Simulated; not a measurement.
# TePb: under pressure, part 2 of 4

The task, for TePb: find the equilibrium cell, relax to small forces and stress and put it under pressure.

DFT PBE, scalar-relativistic, plane waves, PAW.

### 5 Relaxing to 0.001 eV/Å

Response functions are second derivatives at a minimum, so forces and stress are first brought close to zero on the mesh and occupations that the response runs use.

Contents of input.yaml:

```yaml
crystal:
  lattice:
    - [0.0, 3.2847549339, 3.2847549339]
    - [3.2847549339, 0.0, 3.2847549339]
    - [3.2847549339, 3.2847549339, 0.0]
  atoms:
    - { symbol: Te, position: [0.5, 0.5, 0.5] }
    - { symbol: Pb, position: [0.0, 0.0, 0.0] }
basis:
  ecutwfc: 420
kpoints:
  mp_grid: { grid: [8, 8, 8] }
hamiltonian:
  xc: pbe
scf:
  occupations: { method: fixed }
output:
  forces: true
  stress: true
  eigenvalues: true
relax:
  adjacent_minimum: "off"
  f_tol: 0.001
  max_steps: 60
  cell: { stress_tol: 0.01 }
```

Command:

```sh
$ dft run input.yaml --threads 1 --pin off --max-ram 1228MiB --backend cpu --events-out ev --progress --plain --runs-dir out
```

Log, cut to the lines that bear on the results:

```text
Warning: RAYON_NUM_THREADS=1 ignored (pool sized by the plan → 1); use --threads N
[...]
Pseudopotentials: kind: paw
Pseudopotential: Te, paw, valence charge 16, recommended cutoff 420 eV (normal), Te.paw
Pseudopotential: Pb, paw, valence charge 14, recommended cutoff 420 eV (normal), Pb.paw
Functional definition: PBE
[...]
Crystal: 2 atoms, lattice volume = 70.882 Å³
[...]
--- Relaxed structure (1 steps of the walk, 1 accepted, 1 SCFs on fresh bases) ---
  F+E_penalty+E_count = -18887.18609461 eV   max|allowed force component| = 1.488e-28 eV/Å   (the final SCF, on the basis selected at the relaxed cell)
  cell:  # Å, volume = 70.8825 Å³
    - [0.0, 3.2847549339, 3.2847549339]
    - [3.2847549339, 0.0, 3.2847549339]
    - [3.2847549339, 3.2847549339, 0.0]
  atoms:
    - { symbol: Te, position: [0.5000000000000001, 0.5000000000000001, 0.5000000000000001] }
    - { symbol: Pb, position: [0.0, 0.0, 0.0] }
```

Run time: 11 s. Hardware: 1 thread of an Arm CPU, shared host; peak memory 0.42 GiB.

The steps of the relaxation:

| step | E - E(step 1) (eV/cell) | largest force component (eV/Å) | pressure (GPa) | volume (Å³) |
| --- | --- | --- | --- | --- |
| 1 | 0.0000 | 0.0000 | 0.00 | 70.88 |
| 2 | 0.0000 | 0.0000 | 0.00 | 70.88 |

Step 1 is the start. Step 2 repeats the geometry before it on a plane-wave basis chosen anew for that cell, so its energy need not be comparable with the rows above.

Lengths and angles in the start's conventional setting:

|  | before | after | change |
| --- | --- | --- | --- |
| a (Å) | 6.570 | 6.570 | 0.0 % |
| b (Å) | 6.570 | 6.570 | 0.0 % |
| c (Å) | 6.570 | 6.570 | 0.0 % |
| volume (Å³/atom) | 35.44 | 35.44 | 0.0 % |
| shortest distance (Å) | 3.285 | 3.285 | 0.0 % |
| space group (0.01 Å) | Fm-3m | Fm-3m | same |

The run keeps the 48 symmetry operations of the start, so it could not have lowered the symmetry.

### 6 Changing settings: mp_grid.grid [4, 4, 4], pseudopotentials.kind nc, pseudopotentials.accuracy standard, occupations.method fermi_dirac, occupations.width 0.2

Changes to input.yaml since step 5:

```diff
@@ -11,11 +11,12 @@
 kpoints:
-  mp_grid: { grid: [8, 8, 8] }
+  mp_grid: { grid: [4, 4, 4] }
 hamiltonian:
   xc: pbe
+  pseudopotentials: { kind: nc, accuracy: standard }
 scf:
-  occupations: { method: fixed }
+  occupations: { method: fermi_dirac, width: 0.2 }
 output:
   forces: true
+  eigenvalues: true
   stress: true
-  eigenvalues: true
 relax:
```

Command:

```sh
$ dft run input.yaml --threads 1 --pin off --max-ram 1228MiB --backend cpu --events-out ev --progress --plain --runs-dir out
```

Log:

```text
Warning: basis.ecutwfc = 420 eV is below the records' recommended 1120 eV, and the density's cutoff is lower with it unless basis.ecutrho_ratio is high enough to keep the records' density cutoff: compare with a run at a higher cutoff
Warning: RAYON_NUM_THREADS=1 ignored (pool sized by the plan → 1); use --threads N
The last accepted step is kept in <dir> (removed where the run ends without a failure and the disk answers)
band count auto-derived: 20 (N_el = 30.0; filled up to band 15; 19 by the electrons, moments and atoms)
[... 1 set-up line as earlier in the session ...]
Pseudopotentials: kind: nc
Pseudopotential: Te, nc, valence charge 16, recommended cutoff 1120 eV (normal), Te.nc.paw (PseudoDojo's, or run here from an input of PseudoDojo's; its table is named by hamiltonian.pseudopotentials.accuracy)
Pseudopotential: Pb, nc, valence charge 14, recommended cutoff 850 eV (normal), Pb.nc.paw (PseudoDojo's, or run here from an input of PseudoDojo's; its table is named by hamiltonian.pseudopotentials.accuracy)
[... 5 set-up lines as earlier in the session ...]
Crystal: 2 atoms, lattice volume = 70.882 Å³
Basis set: ecut = 420 eV, 1411 PW (Γ), exchange–correlation on 64×64×64 points (8 copies of the dense FFT grid, shifted against one another)
Bands: 20, of which v1, the nominal top of the filled ones, is band 15 counted from 1 (14 counted from 0)
[... 2 set-up lines as earlier in the session ...]
k-points: 8 of 64
Non-local potential: Te, projectors of the file, l = 0: 3, l = 1: 2, l = 2: 2, l = 3: 2
Non-local potential: Pb, projectors of the file, l = 0: 3, l = 1: 2, l = 2: 2, l = 3: 1
Initial density: superposition of atomic densities (chi_scale 0.1, normalization cell, long waves kept (reshape's long-wave potential 0.00 eV rms))
[... 2 set-up lines as earlier in the session ...]
SCF iter   1: F=—  HF=-4683.579817 eV  |F-HF|=—  |Δ(HF+E_count)|=         —  Δρ=2.69e-1  dr2=1.37e1  ethr=3.10e-3  ⟨swp⟩=4.8  Hψ=791  notcnv=0
preconditioner: auto → none  [insulator: Δε(μ)=1.222 eV  Ē_g=14.950 eV  σ=0.200 eV  W_gap=0.91  n_scr=14 (ndim 8)  ℏωp=19.7 eV  f_vac=0.008  D(μ)=0.07/eV (n_scr^D=0)  ε∞_Penn≈2.7]
SCF iter   2: F=—  HF=-4676.845692 eV  |F-HF|=—  |Δ(HF+E_count)|=    6.73e0  Δρ=1.15e-1  dr2=1.83e0  ethr=3.10e-3  ⟨swp⟩=2.4  Hψ=389  notcnv=0
SCF iter   3: F=—  HF=-4675.958981 eV  |F-HF|=—  |Δ(HF+E_count)|=   8.87e-1  Δρ=1.86e-2  dr2=5.91e-2  ethr=3.10e-3  ⟨swp⟩=2.0  Hψ=379  notcnv=0
SCF iter   4: F=—  HF=-4675.947878 eV  |F-HF|=—  |Δ(HF+E_count)|=   1.11e-2  Δρ=5.61e-3  dr2=1.56e-2  ethr=1.97e-4  ⟨swp⟩=2.4  Hψ=250  notcnv=0
SCF iter   5: F=—  HF=-4675.944439 eV  |F-HF|=—  |Δ(HF+E_count)|=   3.44e-3  Δρ=1.68e-3  dr2=3.54e-4  ethr=5.20e-5  ⟨swp⟩=1.6  Hψ=205  notcnv=0
SCF iter   6: F=—  HF=-4675.944437 eV  |F-HF|=—  |Δ(HF+E_count)|=   1.21e-6  Δρ=3.45e-4  dr2=1.69e-5  ethr=1.18e-6  ⟨swp⟩=2.2  Hψ=235  notcnv=0
SCF iter   7: F=—  HF=-4675.944808 eV  |F-HF|=—  |Δ(HF+E_count)|=   3.71e-4  Δρ=1.79e-5  dr2=1.44e-7  ethr=5.64e-8  ⟨swp⟩=2.5  Hψ=242  notcnv=0
SCF iter   8: F=-4675.944808 eV  HF=-4675.944808 eV  |F-HF|=3.68e-10  |Δ(HF+E_count)|=   3.71e-8  Δρ=2.15e-6  dr2=1.15e-9  ethr=3.33e-10  ⟨swp⟩=6.0  Hψ=748  notcnv=0
SCF 1 converged in 8 iterations: F = -4675.944808 eV  dr2 = 1.15e-9
relax step   1: F+E_penalty+E_count = -4675.94480805 eV  Δ(F+E_penalty+E_count) = +0.000e0 eV  max|allowed force component| = 1.081e-27 eV/Å  Δτ_max = 0.0000 Å  P = -1.473 GPa  Ω = 70.882 Å³  (8 SCF iters, dr2 threshold 1.00e-7 eV, accepted)
Crystal: 2 atoms, lattice volume = 67.757 Å³
Basis set: ecut = 420 eV, 1363 PW (Γ), exchange–correlation on 64×64×64 points (8 copies of the dense FFT grid, shifted against one another)
[... 2 set-up lines as earlier in the session ...]
iter 1 solved again at ethr=1.54e-4 eV; its pass at ethr=3.10e-3 eV (dr2=4.63e-2 eV) is discarded
SCF iter   1: F=—  HF=-4685.816745 eV  |F-HF|=—  |Δ(HF+E_count)|=         —  Δρ=1.75e-2  dr2=4.44e-2  ethr=1.54e-4  ⟨swp⟩=1.0  Hψ=882  notcnv=0
preconditioner: auto → none  [insulator: Δε(μ)=0.739 eV  Ē_g=15.786 eV  σ=0.200 eV  W_gap=0.72  n_scr=14 (ndim 8)  ℏωp=20.2 eV  f_vac=0.011  D(μ)=0.20/eV (n_scr^D=0)  ε∞_Penn≈2.6]
SCF iter   2: F=—  HF=-4685.797132 eV  |F-HF|=—  |Δ(HF+E_count)|=   1.96e-2  Δρ=8.12e-3  dr2=7.13e-3  ethr=1.48e-4  ⟨swp⟩=2.0  Hψ=232  notcnv=0
SCF iter   3: F=—  HF=-4685.794156 eV  |F-HF|=—  |Δ(HF+E_count)|=   2.98e-3  Δρ=1.13e-3  dr2=1.50e-4  ethr=2.38e-5  ⟨swp⟩=2.0  Hψ=200  notcnv=0
SCF iter   4: F=—  HF=-4685.794329 eV  |F-HF|=—  |Δ(HF+E_count)|=   1.74e-4  Δρ=2.32e-4  dr2=7.11e-6  ethr=5.00e-7  ⟨swp⟩=2.0  Hψ=241  notcnv=0
SCF iter   5: F=—  HF=-4685.794330 eV  |F-HF|=—  |Δ(HF+E_count)|=   3.62e-7  Δρ=3.92e-5  dr2=2.09e-6  ethr=2.37e-8  ⟨swp⟩=2.6  Hψ=242  notcnv=0
SCF iter   6: F=-4685.794329 eV  HF=-4685.794329 eV  |F-HF|=2.66e-9  |Δ(HF+E_count)|=   7.05e-7  Δρ=1.41e-5  dr2=2.57e-8  ethr=6.67e-10  ⟨swp⟩=4.0  Hψ=762  notcnv=0
SCF 2 converged in 6 iterations: F = -4685.794329 eV  dr2 = 2.57e-8
relax step   2: F+E_penalty+E_count = -4685.79432911 eV  Δ(F+E_penalty+E_count) = -9.850e0 eV  max|allowed force component| = 8.809e-28 eV/Å  Δτ_max = 0.0000 Å  P = +43.389 GPa  Ω = 67.757 Å³  energy of the carried Pulay correction = +1.025e1 eV  (6 SCF iters, dr2 threshold 2.00e-7 eV, rejected (line search))
Crystal: 2 atoms, lattice volume = 70.775 Å³
iter 1 solved again at ethr=1.53e-4 eV; its pass at ethr=3.10e-3 eV (dr2=4.58e-2 eV) is discarded
SCF iter   1: F=—  HF=-4676.311004 eV  |F-HF|=—  |Δ(HF+E_count)|=         —  Δρ=1.69e-2  dr2=4.46e-2  ethr=1.53e-4  ⟨swp⟩=1.0  Hψ=885  notcnv=0
preconditioner: auto → none  [insulator: Δε(μ)=0.844 eV  Ē_g=15.586 eV  σ=0.200 eV  W_gap=0.78  n_scr=14 (ndim 8)  ℏωp=19.7 eV  f_vac=0.020  D(μ)=0.18/eV (n_scr^D=0)  ε∞_Penn≈2.6]
SCF iter   2: F=—  HF=-4676.291746 eV  |F-HF|=—  |Δ(HF+E_count)|=   1.93e-2  Δρ=7.84e-3  dr2=7.17e-3  ethr=1.49e-4  ⟨swp⟩=2.0  Hψ=239  notcnv=0
SCF iter   3: F=—  HF=-4676.288877 eV  |F-HF|=—  |Δ(HF+E_count)|=   2.87e-3  Δρ=1.09e-3  dr2=1.52e-4  ethr=2.39e-5  ⟨swp⟩=2.0  Hψ=200  notcnv=0
SCF iter   4: F=—  HF=-4676.288849 eV  |F-HF|=—  |Δ(HF+E_count)|=   2.82e-5  Δρ=2.30e-4  dr2=1.40e-5  ethr=5.07e-7  ⟨swp⟩=2.0  Hψ=240  notcnv=0
SCF iter   5: F=—  HF=-4676.289226 eV  |F-HF|=—  |Δ(HF+E_count)|=   3.77e-4  Δρ=6.46e-5  dr2=5.30e-6  ethr=4.66e-8  ⟨swp⟩=3.0  Hψ=286  notcnv=0
SCF iter   6: F=—  HF=-4676.289215 eV  |F-HF|=—  |Δ(HF+E_count)|=   1.16e-5  Δρ=1.67e-5  dr2=4.82e-8  ethr=1.77e-8  ⟨swp⟩=2.0  Hψ=197  notcnv=0
SCF iter   7: F=—  HF=-4676.289215 eV  |F-HF|=—  |Δ(HF+E_count)|=   7.87e-8  Δρ=2.73e-6  dr2=4.53e-9  ethr=1.61e-10  ⟨swp⟩=2.0  Hψ=283  notcnv=0
SCF iter   8: F=—  HF=-4676.289215 eV  |F-HF|=—  |Δ(HF+E_count)|=   2.10e-9  Δρ=2.46e-7  dr2=2.66e-11  ethr=1.51e-11  ⟨swp⟩=2.0  Hψ=281  notcnv=0
SCF iter   9: F=—  HF=-4676.289215 eV  |F-HF|=—  |Δ(HF+E_count)|=  1.82e-12  Δρ=4.52e-8  dr2=8.18e-13  ethr=8.86e-14 (applied; sched 1.00e-12)  ⟨swp⟩=2.0  Hψ=282  notcnv=0
SCF iter  10: F=-4676.289215 eV  HF=-4676.289215 eV  |F-HF|=0.00e0  |Δ(HF+E_count)|=    0.00e0  Δρ=3.77e-9  dr2=4.00e-15  ethr=1.00e-12  ⟨swp⟩=4.6  Hψ=577  notcnv=0
SCF 3 converged in 10 iterations: F = -4676.289215 eV  dr2 = 4.00e-15
relax step   3: F+E_penalty+E_count = -4676.28921460 eV  Δ(F+E_penalty+E_count) = -3.444e-1 eV  max|allowed force component| = 8.404e-28 eV/Å  Δτ_max = 0.0000 Å  P = -0.020 GPa  Ω = 70.775 Å³  energy of the carried Pulay correction = +3.439e-1 eV  (10 SCF iters, accepted)
[... from here on, the SCF cycles and remarks between the steps are left out ...]
relax step   4: F+E_penalty+E_count = -4676.29390458 eV  Δ(F+E_penalty+E_count) = -4.690e-3 eV  max|allowed force component| = 7.463e-28 eV/Å  Δτ_max = 0.0000 Å  P = +0.000 GPa  Ω = 70.774 Å³  energy of the carried Pulay correction = +3.486e-1 eV  (5 SCF iters, dr2 threshold 9.83e-10 eV, accepted)
relax step   5: F+E_penalty+E_count = -4675.67853687 eV  Δ(F+E_penalty+E_count) = +6.154e-1 eV  max|allowed force component| = 4.027e-28 eV/Å  Δτ_max = 0.0000 Å  P = -1.276 GPa  Ω = 70.774 Å³  stress off target by 1.28e0 GPa  SCF on the basis re-selected at this cell (its energy is not comparable with the rows above)  (9 SCF iters)
relax step   6: F+E_penalty+E_count = -4675.98041995 eV  Δ(F+E_penalty+E_count) = -3.019e-1 eV  max|allowed force component| = 1.526e-28 eV/Å  Δτ_max = 0.0000 Å  P = -0.556 GPa  Ω = 70.680 Å³  energy of the carried Pulay correction = +3.013e-1 eV  (4 SCF iters, dr2 threshold 2.00e-7 eV, accepted)
relax step   7: F+E_penalty+E_count = -4676.21286441 eV  Δ(F+E_penalty+E_count) = -2.324e-1 eV  max|allowed force component| = 3.374e-28 eV/Å  Δτ_max = 0.0000 Å  P = -0.002 GPa  Ω = 70.608 Å³  energy of the carried Pulay correction = +5.337e-1 eV  (3 SCF iters, dr2 threshold 2.00e-7 eV, accepted)
relax step   8: F+E_penalty+E_count = -4675.72795244 eV  Δ(F+E_penalty+E_count) = +4.849e-1 eV  max|allowed force component| = 1.359e-28 eV/Å  Δτ_max = 0.0000 Å  P = -1.261 GPa  Ω = 70.608 Å³  stress off target by 1.26e0 GPa  SCF on the basis re-selected at this cell (its energy is not comparable with the rows above)  (8 SCF iters)
relax step   9: F+E_penalty+E_count = -4676.25770215 eV  Δ(F+E_penalty+E_count) = -5.297e-1 eV  max|allowed force component| = 1.185e-28 eV/Å  Δτ_max = 0.0000 Å  P = -0.617 GPa  Ω = 70.444 Å³  energy of the carried Pulay correction = +5.288e-1 eV  (5 SCF iters, dr2 threshold 2.00e-7 eV, accepted)
relax step  10: F+E_penalty+E_count = -4676.76118115 eV  Δ(F+E_penalty+E_count) = -5.035e-1 eV  max|allowed force component| = 1.605e-28 eV/Å  Δτ_max = 0.0000 Å  P = +0.002 GPa  Ω = 70.288 Å³  energy of the carried Pulay correction = +1.032e0 eV  (4 SCF iters, dr2 threshold 2.00e-7 eV, accepted)
relax step  11: F+E_penalty+E_count = -4676.01419850 eV  Δ(F+E_penalty+E_count) = +7.470e-1 eV  max|allowed force component| = 2.104e-28 eV/Å  Δτ_max = 0.0000 Å  P = -0.745 GPa  Ω = 70.288 Å³  stress off target by 7.45e-1 GPa  SCF on the basis re-selected at this cell (its energy is not comparable with the rows above)  (8 SCF iters)
relax step  12: F+E_penalty+E_count = -4676.62104342 eV  Δ(F+E_penalty+E_count) = -6.068e-1 eV  max|allowed force component| = 8.120e-28 eV/Å  Δτ_max = 0.0000 Å  P = -0.216 GPa  Ω = 70.101 Å³  energy of the carried Pulay correction = +6.063e-1 eV  (5 SCF iters, dr2 threshold 2.00e-7 eV, accepted)
relax step  13: F+E_penalty+E_count = -4676.96935707 eV  Δ(F+E_penalty+E_count) = -3.483e-1 eV  max|allowed force component| = 1.215e-27 eV/Å  Δτ_max = 0.0000 Å  P = +0.091 GPa  Ω = 69.993 Å³  energy of the carried Pulay correction = +9.546e-1 eV  (4 SCF iters, dr2 threshold 1.16e-7 eV, accepted)
relax step  14: F+E_penalty+E_count = -4676.86636867 eV  Δ(F+E_penalty+E_count) = +1.030e-1 eV  max|allowed force component| = 1.690e-28 eV/Å  Δτ_max = 0.0000 Å  P = +0.000 GPa  Ω = 70.025 Å³  energy of the carried Pulay correction = +8.516e-1 eV  (4 SCF iters, dr2 threshold 2.06e-8 eV, accepted)
relax step  15: F+E_penalty+E_count = -4676.49478237 eV  Δ(F+E_penalty+E_count) = +3.716e-1 eV  max|allowed force component| = 2.027e-28 eV/Å  Δτ_max = 0.0000 Å  P = +0.140 GPa  Ω = 70.025 Å³  stress off target by 1.40e-1 GPa  SCF on the basis re-selected at this cell (its energy is not comparable with the rows above)  (8 SCF iters)
relax step  16: F+E_penalty+E_count = -4676.33559110 eV  Δ(F+E_penalty+E_count) = +1.592e-1 eV  max|allowed force component| = 1.767e-28 eV/Å  Δτ_max = 0.0000 Å  P = -0.013 GPa  Ω = 70.074 Å³  energy of the carried Pulay correction = -1.592e-1 eV  (4 SCF iters, dr2 threshold 4.88e-8 eV, accepted)
relax step  17: F+E_penalty+E_count = -4676.34936111 eV  Δ(F+E_penalty+E_count) = -1.377e-2 eV  max|allowed force component| = 1.148e-27 eV/Å  Δτ_max = 0.0000 Å  P = -0.001 GPa  Ω = 70.070 Å³  energy of the carried Pulay correction = -1.454e-1 eV  (5 SCF iters, dr2 threshold 4.36e-10 eV, accepted)
relax step  18: F+E_penalty+E_count = -4676.34936111 eV  Δ(F+E_penalty+E_count) = -8.731e-11 eV  max|allowed force component| = 9.485e-28 eV/Å  Δτ_max = 0.0000 Å  P = -0.065 GPa  Ω = 70.070 Å³  stress off target by 6.51e-2 GPa  SCF on the basis re-selected at this cell (its energy is not comparable with the rows above)  (9 SCF iters)
relax step  19: F+E_penalty+E_count = -4676.42033317 eV  Δ(F+E_penalty+E_count) = -7.097e-2 eV  max|allowed force component| = 1.865e-28 eV/Å  Δτ_max = 0.0000 Å  P = +0.019 GPa  Ω = 70.048 Å³  energy of the carried Pulay correction = +7.097e-2 eV  (4 SCF iters, dr2 threshold 1.06e-8 eV, accepted)
relax step  20: F+E_penalty+E_count = -4676.40185053 eV  Δ(F+E_penalty+E_count) = +1.848e-2 eV  max|allowed force component| = 1.422e-28 eV/Å  Δτ_max = 0.0000 Å  P = -0.003 GPa  Ω = 70.053 Å³  energy of the carried Pulay correction = +5.249e-2 eV  (5 SCF iters, dr2 threshold 8.86e-10 eV, accepted)
iter 1 solved again at ethr=2.78e-9 eV; its pass at ethr=3.10e-3 eV (dr2=8.35e-7 eV) is discarded
SCF iter   1: F=—  HF=-4676.401566 eV  |F-HF|=—  |Δ(HF+E_count)|=         —  Δρ=6.74e-6  dr2=4.02e-8  ethr=2.78e-9  ⟨swp⟩=4.1  Hψ=1361  notcnv=0
SCF iter   2: F=—  HF=-4676.401851 eV  |F-HF|=—  |Δ(HF+E_count)|=   2.85e-4  Δρ=5.65e-6  dr2=5.45e-8  ethr=1.34e-10  ⟨swp⟩=3.1  Hψ=334  notcnv=0
SCF iter   3: F=—  HF=-4676.401851 eV  |F-HF|=—  |Δ(HF+E_count)|=   1.41e-8  Δρ=2.75e-6  dr2=8.94e-9  ethr=1.34e-10  ⟨swp⟩=1.9  Hψ=173  notcnv=0
SCF iter   4: F=—  HF=-4676.401851 eV  |F-HF|=—  |Δ(HF+E_count)|=   1.81e-9  Δρ=1.58e-6  dr2=2.19e-9  ethr=2.98e-11  ⟨swp⟩=1.1  Hψ=161  notcnv=0
SCF iter   5: F=—  HF=-4676.401851 eV  |F-HF|=—  |Δ(HF+E_count)|=  2.34e-10  Δρ=9.09e-7  dr2=6.99e-10  ethr=7.28e-12  ⟨swp⟩=1.0  Hψ=160  notcnv=0
SCF iter   6: F=—  HF=-4676.401851 eV  |F-HF|=—  |Δ(HF+E_count)|=  7.37e-11  Δρ=4.49e-7  dr2=1.71e-10  ethr=2.33e-12  ⟨swp⟩=1.0  Hψ=160  notcnv=0
SCF iter   7: F=—  HF=-4676.401851 eV  |F-HF|=—  |Δ(HF+E_count)|=  2.00e-11  Δρ=2.17e-7  dr2=4.14e-11  ethr=5.69e-13 (applied; sched 1.00e-12)  ⟨swp⟩=1.1  Hψ=161  notcnv=0
SCF iter   8: F=—  HF=-4676.401851 eV  |F-HF|=—  |Δ(HF+E_count)|=  6.37e-12  Δρ=6.60e-8  dr2=3.73e-12  ethr=1.38e-13 (applied; sched 1.00e-12)  ⟨swp⟩=1.8  Hψ=171  notcnv=0
SCF iter   9: F=-4676.401851 eV  HF=-4676.401851 eV  |F-HF|=9.09e-13  |Δ(HF+E_count)|=  9.09e-13  Δρ=2.05e-8  dr2=3.69e-13  ethr=1.00e-12  ⟨swp⟩=3.8  Hψ=601  notcnv=0
SCF 21 converged in 9 iterations: F = -4676.401851 eV  dr2 = 3.69e-13
relax step  21: F+E_penalty+E_count = -4676.40185053 eV  Δ(F+E_penalty+E_count) = -7.458e-11 eV  max|allowed force component| = 9.279e-29 eV/Å  Δτ_max = 0.0000 Å  P = +0.009 GPa  Ω = 70.053 Å³  stress off target by 8.98e-3 GPa  SCF on the basis re-selected at this cell (its energy is not comparable with the rows above)  (9 SCF iters)
basis re-selected at this cell: Δ(F+E_penalty+E_count) = -7.458e-11 eV, ΔP = +0.012 GPa vs the last step (what re-selecting the basis moved, of the pressure what is left beyond the Pulay correction that the steps carried, after the strain that the cell walked since its last selection, with what the two solves' SCF thresholds leave and, on support functions, any second-order correction that the steps lacked; it is no measure of the basis error at this ecutwfc). This SCF's stress stands 8.98e-3 GPa from its target on what of the cell is left free (relax.cell.stress_tol is 1.00e-2 GPa) and its largest allowed force component is 9.28e-29 eV/Å (relax.f_tol is 1.00e-3 eV/Å): within both
SCF converged after 9 iterations
Free energy (F): -4676.401851 eV
Harris-Foulkes:  -4676.401851 eV  (|F-HF|=9.09e-13)
Internal energy: -4676.369762 eV  (E = F + TS)
E sigma→0 (E₀):  -4676.385806 eV
Entropy (-TS):   -0.032088 eV (-16.044 meV/atom)
Fermi energy:    8.896811 eV
--- Per-component energies (eV) ---
  E_band       = -313.729724
  E_kinetic    = 2316.898596
  E_local      = -3151.980034  (includes V_loc(G=0)·N_el)
  E_nonlocal   = -914.363908
  E_hartree    = 1067.210708
  E_xc         = -1176.876188
  E_vxc        = -698.705775  (∫ρ·V_xc dr)
  E_ewald      = -2817.258936
  E_smearing   = -0.032088  (= −TS)
  E_closure    = 0.000000  (closes the sum)
  Σ components = -4676.401851   (vs F -4676.401851, Δ=0.00e0)
--- Forces (eV/Å), atoms counted from 1 ---
  atom   1  Te     0.00000000    -0.00000000    -0.00000000
  atom   2  Pb    -0.00000000     0.00000000    -0.00000000
  max |Σ_I F_I| component: 1.85e-28 eV/Å
--- Stress (GPa, compression-positive) ---
        0.008977      -0.000000      -0.000000
       -0.000000       0.008977      -0.000000
       -0.000000      -0.000000       0.008977
  P = ⅓ Tr σ = 0.0090 GPa (0.090 kbar)
--- Band table (eV; the first three rows and the last of 8) ---
  k-point 0: bands = ["-26.9956", "-26.9956", "-26.9956", "-26.4523", "-26.4523", "-8.2645", "-8.2645", "-8.2645", "-8.1931", "-8.1931", "-3.4411", "2.5285", "7.2558", "7.2558", "7.2558", "12.5048", "12.5048", "12.5048", "14.7587", "14.7587"]
  k-point 1: bands = ["-27.2350", "-27.2350", "-26.8139", "-26.7338", "-26.7338", "-8.2965", "-8.2965", "-8.2423", "-8.2232", "-8.2232", "-2.9890", "1.3774", "7.4134", "7.4134", "7.8240", "10.6047", "11.0718", "11.0718", "14.7044", "15.8335"]
  k-point 2: bands = ["-27.1467", "-27.1467", "-26.8673", "-26.8673", "-26.8469", "-8.2962", "-8.2962", "-8.2416", "-8.2289", "-8.2289", "-2.2687", "0.1093", "7.6772", "7.6772", "8.4366", "9.2487", "9.9932", "9.9932", "16.8118", "17.8949"]
  k-point 7: bands = ["-27.3922", "-27.2386", "-26.9939", "-26.9939", "-26.5221", "-8.2877", "-8.2809", "-8.2532", "-8.2532", "-8.2426", "-1.9447", "0.6557", "5.0012", "5.0012", "8.1356", "10.2377", "13.7235", "13.7235", "15.3722", "15.3722"]
--- Relaxed structure (15 steps of the walk, 14 accepted, 6 SCFs on fresh bases) ---
  F+E_penalty+E_count = -4676.40185053 eV   max|allowed force component| = 9.279e-29 eV/Å   (the final SCF, on the basis selected at the relaxed cell)
  cell:  # Å, volume = 70.0534 Å³
    - [-2.7613333275586545e-32, 3.2718972692109816, 3.2718972692109816]
    - [3.2718972692109816, -8.466557792490822e-32, 3.2718972692109816]
    - [3.2718972692109816, 3.2718972692109816, -8.013427903984483e-32]
  atoms:
    - { symbol: Te, position: [0.5, 0.5, 0.5] }
    - { symbol: Pb, position: [3.5969943868911286e-45, -3.3949394554987035e-45, -2.8752902779932365e-45] }
```

Run time: 32 s. Hardware: 1 thread of an Arm CPU, shared host; peak memory 0.33 GiB.

| run | ending | energy change | pressure (GPa) | gap (eV) | force (eV/Å) | cycles | time |
| --- | --- | --- | --- | --- | --- | --- | --- |
| step 5 | converged | - | 0.0 | 0.83 | 0.00 | 12 | 11 s |
| variant | converged | not comparable | 0.0 | 0.81 | 0.00 | 127 | 32 s |

Total energies don't compare across a change of potentials; the final volume goes from 70.88 to 70.05 Å³. The k-point mesh and smearing changed too. The cutoff is far under what these potentials recommend, so these values carry a basis error that can be large. Cost: 127 SCF cycles against 12, 32 s against 11 s.

[end of part 2 of 4]
